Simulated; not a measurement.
Geometry optimisation, DFT PBE, scalar-relativistic, plane waves, PAW.

Input file:

```yaml
accuracy: low
crystal:
  lattice:
    - [5.6746, 0.0, 0.0]
    - [0.0, 5.6746, 0.0]
    - [0.0, 0.0, 20.5119]
  atoms:
    - { symbol: Na, position: [0.0, 0.0, 0.0487522] }
    - { symbol: Cl, position: [0.5, 0.0, 0.0487522] }
    - { symbol: Na, position: [0.0, 0.5, 0.1870768] }
    - { symbol: Cl, position: [0.5, 0.5, 0.1870768] }
    - { symbol: Na, position: [0.5, 0.0, 0.1870768] }
    - { symbol: Cl, position: [0.0, 0.0, 0.1870768] }
    - { symbol: Na, position: [0.5, 0.5, 0.0487522] }
    - { symbol: Cl, position: [0.0, 0.5, 0.0487522] }
    - { symbol: Na, position: [0.0, 0.0, 0.3254014] }
    - { symbol: Cl, position: [0.5, 0.0, 0.3254014] }
    - { symbol: Na, position: [0.0, 0.5, 0.4637259] }
    - { symbol: Cl, position: [0.5, 0.5, 0.4637259] }
    - { symbol: Na, position: [0.5, 0.0, 0.4637259] }
    - { symbol: Cl, position: [0.0, 0.0, 0.4637259] }
    - { symbol: Na, position: [0.5, 0.5, 0.3254014] }
    - { symbol: Cl, position: [0.0, 0.5, 0.3254014] }
    - { symbol: F, position: [0.3525142, 0.6743461, 0.5860939] }
    - { symbol: H, position: [0.3512455, 0.824131, 0.6055948] }
basis:
  ecutwfc: 420.0
kpoints:
  mp_grid: { grid: [2, 2, 1] }
hamiltonian:
  xc: pbe
scf:
  occupations: { method: fermi_dirac, width: 0.05 }
  lower_state_search: "off"
relax:
  f_tol: 0.08
  max_steps: 25
  adjacent_minimum: "off"
  constraints: [{ sites: [0, 1, 6, 7] }]
```

Run as:

```bash
$ dft run input.yaml --threads 2 --pin off --max-ram 5120MiB --backend cpu --events-out ev --progress --plain --runs-dir out
```

Where does it end, and by what steps?

It converged. The threshold is loose, so the end isn't yet a minimum. The force dipped under the threshold on the way, but the program's further checks kept it going. Limits of this set-up: coarse k mesh, slab without dipole correction, no dispersion correction for a molecule that may bind weakly, low accuracy level. After 18 steps the energy has fallen by 0.543 eV; F17 moved furthest, 1.79 Å. Joined: Na13–F17.

```
step  energy less start (eV)  largest force component (eV/Å)  accepted
   0                  0.0000                           0.486       yes
   1                 -0.1209                           0.356       yes
   2                 -0.1407                           1.293       yes
   3                 -0.1364                           1.829        no
   4                 -0.1661                           1.029       yes
   5                 -0.1899                           0.699       yes
   6                 -0.2159                           0.444       yes
   7                 -0.2389                           0.910       yes
   8                 -0.2520                           0.783       yes
   9                 -0.2925                           1.138       yes
  10                 -0.3541                           1.103       yes
  11                 -0.4343                           0.431       yes
  12                 -0.4830                           0.134       yes
  13                 -0.5113                           0.239       yes
  14                 -0.5297                           0.089       yes
  15                 -0.5385                           0.183       yes
  16                 -0.5347                           0.418        no
  17                 -0.5424                           0.032       yes
  18                 -0.5434                           0.028       yes
```

```xyz
18
Lattice="5.6746 0.0000 0.0000 0.0000 5.6746 0.0000 0.0000 0.0000 20.5119" Properties=species:S:1:pos:R:3
Na 0.000 0.000 1.000
Cl 2.837 0.000 1.000
Na 0.007 2.806 3.812
Cl 2.844 2.806 3.852
Na 2.846 -0.031 3.834
Cl 0.008 -0.031 3.845
Na 2.837 2.837 1.000
Cl 0.000 2.837 1.000
Na 0.020 -0.058 6.657
Cl 2.853 -0.058 6.719
Na 0.007 2.761 9.447
Cl 2.843 2.762 9.511
Na 2.897 -0.076 9.617
Cl -0.037 -0.075 9.619
Na 2.849 2.779 6.706
Cl 0.011 2.780 6.674
F 1.884 5.594 11.795
H 1.063 5.598 11.292
```

Time of the run: 90 s on 2 threads of Arm Neoverse V1, with other jobs on the host, peak memory 1 GiB.
